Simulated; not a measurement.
# C2H9N2V: reading failed and doubtful runs

4 inputs were typed for C2H9N2V. Each is run as it stands; the log then has to tell whether the result can be used.

Program: an electronic-structure code, Gaussian basis. Level of theory: the settings change from run to run. These are calculated values, not measurements.

### Step 1. The relaxed structure

An earlier PBE0-D4 in a triple-zeta def2 set relaxation fixed the geometry.

SMILES `[CH3][V]([CH3])(=[NH])[NH2]`, 14 atoms, charge 0, spin multiplicity 1.

Atoms are counted from 1 here; the program's logs count them from 0.

Bond lengths: C1–V2 2.019 Å, C1–H6 1.097 Å, C1–H7 1.091 Å, C1–H8 1.095 Å, V2–C3 2.019 Å, V2–N4 1.607 Å, V2–N5 1.824 Å, C3–H9 1.095 Å, C3–H10 1.091 Å, C3–H11 1.097 Å, N4–H12 1.010 Å, N5–H13 1.007 Å, N5–H14 1.013 Å. Angles: V2–C1–H6 107.6°, V2–C1–H7 113.1°, V2–C1–H8 108.2°, H6–C1–H7 109.4°, H6–C1–H8 109.3°, H7–C1–H8 109.0°, C1–V2–C3 110.2°, C1–V2–N4 107.0°, C1–V2–N5 111.9°, C3–V2–N4 107.1°, C3–V2–N5 111.9°, N4–V2–N5 108.6°, V2–C3–H9 108.2°, V2–C3–H10 113.1°, V2–C3–H11 107.7°, H9–C3–H10 109.0°, H9–C3–H11 109.3°, H10–C3–H11 109.4° and more.

### Step 2. Try 1

in.yaml reads:

```yaml
crystal:
  periodic: [false, false, false]
  atoms:
    - {symbol: C, position_ang: [-1.844426, 0.196914, -0.201913]}
    - {symbol: V, position_ang: [0.152184, 0.264673, 0.089546]}
    - {symbol: C, position_ang: [0.861257, -1.581552, 0.495260]}
    - {symbol: N, position_ang: [0.406837, 1.165117, 1.396147]}
    - {symbol: N, position_ang: [1.018957, 1.030199, -1.321523]}
    - {symbol: H, position_ang: [-2.027247, -0.378048, -1.118620]}
    - {symbol: H, position_ang: [-2.297106, 1.184776, -0.296656]}
    - {symbol: H, position_ang: [-2.297414, -0.322899, 0.648546]}
    - {symbol: H, position_ang: [0.263513, -2.006578, 1.308127]}
    - {symbol: H, position_ang: [1.911696, -1.581570, 0.789091]}
    - {symbol: H, position_ang: [0.734364, -2.192894, -0.407241]}
    - {symbol: H, position_ang: [0.554674, 1.721247, 2.226205]}
    - {symbol: H, position_ang: [1.575224, 1.869768, -1.340122]}
    - {symbol: H, position_ang: [0.974386, 0.601445, -2.238147]}
basis:
  gaussian: {orbitals: def2-SVP, fitting: {mean_field: cc-pVTZ-jkfit}}
hamiltonian: {xc: {name: BLYP}, dispersion: d3bj}
```

The run is started by

```bash
$ dft run in.yaml --threads 4 --pin off --events-out ev --progress --plain --max-ram 11315MiB
```

Output:

```text
Functional definition: BLYP
  name "BLYP"
  cite "Becke, Phys. Rev. A 38, 3098 (1988) doi:10.1103/PhysRevA.38.3098"
  cite "Lee, Yang & Parr, Phys. Rev. B 37, 785 (1988) doi:10.1103/PhysRevB.37.785"
  parameter beta = 0.0042
  parameter a = 0.04918
  parameter b = 0.132
  parameter c = 0.2533
  parameter d = 0.349
  exchange = b88_x(beta = beta)
  correlation = lyp_c(a = a, b = b, c = c, d = d)
Error: <dir> the basis set cc-pVTZ-JKFIT has no functions for V
```

It took 0.05 s on 4 threads of Arm Neoverse V2, shared host.

What is wrong: The program refused the input. The fitting set named has no entry for an element of this molecule. Cure: leave the fitting key out, or name a set that covers all elements and suits the basis.

### Step 3. Try 2

in.yaml reads:

```yaml
crystal:
  periodic: [false, false, false]
  atoms:
    - {symbol: C, position_ang: [-1.844426, 0.196914, -0.201913]}
    - {symbol: V, position_ang: [0.152184, 0.264673, 0.089546]}
    - {symbol: C, position_ang: [0.861257, -1.581552, 0.495260]}
    - {symbol: N, position_ang: [0.406837, 1.165117, 1.396147]}
    - {symbol: N, position_ang: [1.018957, 1.030199, -1.321523]}
    - {symbol: H, position_ang: [-2.027247, -0.378048, -1.118620]}
    - {symbol: H, position_ang: [-2.297106, 1.184776, -0.296656]}
    - {symbol: H, position_ang: [-2.297414, -0.322899, 0.648546]}
    - {symbol: H, position_ang: [0.263513, -2.006578, 1.308127]}
    - {symbol: H, position_ang: [1.911696, -1.581570, 0.789091]}
    - {symbol: H, position_ang: [0.734364, -2.192894, -0.407241]}
    - {symbol: H, position_ang: [0.554674, 1.721247, 2.226205]}
    - {symbol: H, position_ang: [1.575224, 1.869768, -1.340122]}
    - {symbol: H, position_ang: [0.974386, 0.601445, -2.238147]}
basis:
  gaussian: {orbitals: "6-31G*", fitting: {mean_field: def2-universal-jkfit}}
magnetization: {spin_polarized: true, initial_magnetization: 3}
hamiltonian: {xc: {name: RPBE}}
scf: {lower_state_search: light}
```

Same command.

Output:

```text
Error: a molecule whose nuclei and cores have a total charge of 58 cannot have a net charge of 0 together with 3 unpaired electrons
```

Run time: 0.05 s. Hardware: 4 threads of Arm Neoverse V2, shared host.

What is wrong: The program refused the input. The number of unpaired electrons doesn't fit the electron count. To mend it, make charge and initial_magnetization agree: an even electron count takes an even number of unpaired electrons.

### Step 4. Try 3

in.yaml reads:

```yaml
crystal:
  periodic: [false, false, false]
  atoms:
    - {symbol: C, position_ang: [-1.819383, 0.126345, -0.151136]}
    - {symbol: V, position_ang: [0.026506, 0.448668, 0.218095]}
    - {symbol: C, position_ang: [0.876362, -1.796115, 0.583046]}
    - {symbol: N, position_ang: [0.367154, 1.348363, 1.286715]}
    - {symbol: N, position_ang: [0.964188, 1.176634, -1.314831]}
    - {symbol: H, position_ang: [-2.239485, -0.491436, -1.061647]}
    - {symbol: H, position_ang: [-2.284552, 1.408450, -0.428403]}
    - {symbol: H, position_ang: [-2.470131, -0.351120, 0.717482]}
    - {symbol: H, position_ang: [0.498659, -1.935794, 1.180511]}
    - {symbol: H, position_ang: [0.710963, -2.146548, 0.135048]}
    - {symbol: H, position_ang: [0.710963, -2.146548, -0.164952]}
    - {symbol: H, position_ang: [0.401280, 1.660664, 2.224678]}
    - {symbol: H, position_ang: [1.554012, 1.625283, -1.440934]}
    - {symbol: H, position_ang: [1.065080, 0.699871, -2.548570]}
basis:
  gaussian: {orbitals: 6-31G}
hamiltonian: {xc: {name: B97}}
scf: {lower_state_search: off}
output: {forces: true}
```

Launched as before.

Output:

```text
Functional definition: B97
  name "B97"
  cite "Becke, J. Chem. Phys. 107, 8554 (1997) doi:10.1063/1.475007"
  parameter cx = 0.1943
  parameter cx0 = 0.8094
  parameter cx1 = 0.5073
  parameter cx2 = 0.7481
  parameter css0 = 0.1737
  parameter css1 = 2.3487
  parameter css2 = -2.4868
  parameter cos0 = 0.9454
  parameter cos1 = 0.7471
  parameter cos2 = -4.5961
  exchange = spin_sum(e_x_unif_s*poly(b97_u_x, cx0, cx1, cx2)) + cx*exact_x
  correlation = spin_sum(e_c_pw_same_spin*poly(b97_u_same, css0, css1, css2))
      + integral(e_c_pw_opposite_spin*poly(b97_u_opposite, cos0, cos1, cos2))
these checks for a lower state are left out or cut short: stability, starts, cluster_reference, orbital_swaps, neighbouring_geometries, increment
1205 factors; integrals over basis functions are off by at most 2.3e-4 eV
mean field evaluation 1: about -30796.0887 eV, gradient 1.2e2 eV
mean field evaluation 2: about -30372.1781 eV, gradient 4.5e2 eV
mean field evaluation 4: about -30799.0155 eV, gradient 1.4e2 eV
mean field evaluation 8: about -30831.0693 eV, gradient 5.5e0 eV
mean field evaluation 16: about -30831.4806 eV, gradient 8.8e-3 eV
mean field -30831.48057595 eV, -1133.0360128380 hartree, gradient 4.1e-6 eV, S^2 0.000000; 0 other end points of the search recorded, 0 dependent functions left out
the calculation of the forces begins
reference -30831.48062926 eV, -1133.0360147970 hartree; 29, 29 occupied and 54, 54 virtual orbitals, 1205 factors
Total energy: -30831.48062926 eV, -1133.0360147970 hartree
Atom 0 at    -1.819383     0.126345    -0.151136 Å, force    -5.824481     1.309327    -0.626631 eV/Å
Atom 1 at     0.026506     0.448668     0.218095 Å, force     2.400694   -11.026781   -14.276749 eV/Å
Atom 2 at     0.876362    -1.796115     0.583046 Å, force    46.517840    71.205326    45.917742 eV/Å
Atom 3 at     0.367154     1.348363     1.286715 Å, force     2.228074     7.816525    10.790920 eV/Å
Atom 4 at     0.964188     1.176634    -1.314831 Å, force   -23.515537   -20.547030     0.562014 eV/Å
Atom 5 at    -2.239485    -0.491436    -1.061647 Å, force     1.349397     1.133458     1.158214 eV/Å
Atom 6 at    -2.284552     1.408450    -0.428403 Å, force     1.071917    -3.687637     1.027007 eV/Å
Atom 7 at    -2.470131    -0.351120     0.717482 Å, force     1.008809     1.416500    -1.188693 eV/Å
Atom 8 at     0.498659    -1.935794     1.180511 Å, force   -20.881326    -8.817158    35.394462 eV/Å
Atom 9 at     0.710963    -2.146548     0.135048 Å, force   -24.730900   -53.777970    48.286954 eV/Å
Atom 10 at     0.710963    -2.146548    -0.164952 Å, force    -2.326773    -5.913060  -129.518837 eV/Å
Atom 11 at     0.401280     1.660664     2.224678 Å, force     0.355584     0.962782     1.179923 eV/Å
Atom 12 at     1.554012     1.625283    -1.440934 Å, force    23.657136    19.012096    -3.417551 eV/Å
Atom 13 at     1.065080     0.699871    -2.548570 Å, force    -1.310434     0.913621     4.711224 eV/Å
Dipole moment:    -0.376213     0.014666    -0.150786 e Å
Checks for a lower state left out: stability, starts, cluster_reference, orbital_swaps, neighbouring_geometries, increment
```

It took 2.8 s on 4 threads of Arm Neoverse V2, shared host.

What is wrong: It ended without an error, which proves nothing about the input. One atom was put on top of another. The shortest distance is 0.30 Å (H10–H11), against 1.01 Å in the relaxed molecule. Its coordinates are also moved off the relaxed structure (shortest distance 0.30 Å, against 1.01 Å), and have to be restored too. Its energy is no property of the relaxed molecule. Cure: restore the atom's position.

### Step 5. Try 4

in.yaml reads:

```yaml
crystal:
  periodic: [false, false, false]
  atoms:
    - {symbol: C, position_ang: [-4.057737, 0.433211, -0.444209]}
    - {symbol: V, position_ang: [0.334805, 0.582281, 0.197001]}
    - {symbol: C, position_ang: [1.894766, -3.479414, 1.089572]}
    - {symbol: N, position_ang: [0.895041, 2.563258, 3.071524]}
    - {symbol: N, position_ang: [2.241704, 2.266439, -2.907351]}
    - {symbol: H, position_ang: [-4.459943, -0.831705, -2.460964]}
    - {symbol: H, position_ang: [-5.053633, 2.606507, -0.652643]}
    - {symbol: H, position_ang: [-5.054310, -0.710377, 1.426802]}
    - {symbol: H, position_ang: [0.579728, -4.414471, 2.877880]}
    - {symbol: H, position_ang: [4.205732, -3.479455, 1.736000]}
    - {symbol: H, position_ang: [1.615601, -4.824367, -0.895929]}
    - {symbol: H, position_ang: [1.220284, 3.786744, 4.897652]}
    - {symbol: H, position_ang: [3.465493, 4.113491, -2.948268]}
    - {symbol: H, position_ang: [2.143649, 1.323179, -4.923924]}
basis:
  gaussian: {orbitals: def2-SVPD}
hamiltonian: {xc: {name: B2GP-PLYP}}
output: {forces: true}
```

Same command.

Output:

```text
Functional definition: B2GP-PLYP
  name "B2GP-PLYP"
  cite "Karton, Tarnopolsky, Lamère, Schatz & Martin, J. Phys. Chem. A 112, 12868 (2008) doi:10.1021/jp801805p"
  cite "Becke, Phys. Rev. A 38, 3098 (1988) doi:10.1103/PhysRevA.38.3098"
  cite "Lee, Yang & Parr, Phys. Rev. B 37, 785 (1988) doi:10.1103/PhysRevB.37.785"
  parameter a = 0.65
  parameter c = 0.36
  exchange = (1 - a)*b88_x + a*exact_x
  correlation = (1 - c)*lyp_c + c*(mp2_os + mp2_ss)
1870 factors; integrals over basis functions are off by at most 4.4e-4 eV
mean field evaluation 1: about -30670.4667 eV, gradient 1.1e2 eV
mean field evaluation 2: about -30670.4800 eV, gradient 1.1e2 eV
mean field evaluation 4: about -29668.0850 eV, gradient 4.0e2 eV
mean field evaluation 8: about -30767.3488 eV, gradient 5.3e1 eV
mean field evaluation 16: about -30789.0815 eV, gradient 7.0e-1 eV
mean field evaluation 32: about -30789.1289 eV, gradient 3.1e-1 eV
mean field evaluation 64: about -30789.1296 eV, gradient 1.1e-2 eV
mean field evaluation 96: about -30789.1312 eV, gradient 4.0e-2 eV
Error: SIGTERM received: run cancelled behind 107 evaluations of the mean field
```

It took 91 s on 4 threads of Arm Neoverse V2, shared host.

Diagnosis: The run hit its time limit. The geometry is stretched to more than twice its size. The shortest distance is 2.22 Å (N5–H13), against 1.01 Å in the relaxed molecule. Fix: use the relaxed coordinates.

### Step 6. Summary

| try | level | ended | cause | time |
| --- | --- | --- | --- | --- |
| 1 | BLYP/def2-SVP | refused | the fitting set named has no entry for an element of this molecule | 0.05 s |
| 2 | RPBE/6-31G* | refused | the number of unpaired electrons doesn't fit the electron count | 0.05 s |
| 3 | B97/6-31G | converged | one atom was put on top of another | 2.8 s |
| 4 | B2GP-PLYP/def2-SVPD | timeout | the geometry is stretched to more than twice its size | 91 s |

In words: 2 refused, 1 converged, 1 timeout. A refusal costs next to no computing time. The dangerous case is the input that converges on a wrong geometry, charge, spin, basis or grid: often only a look at the input shows it.
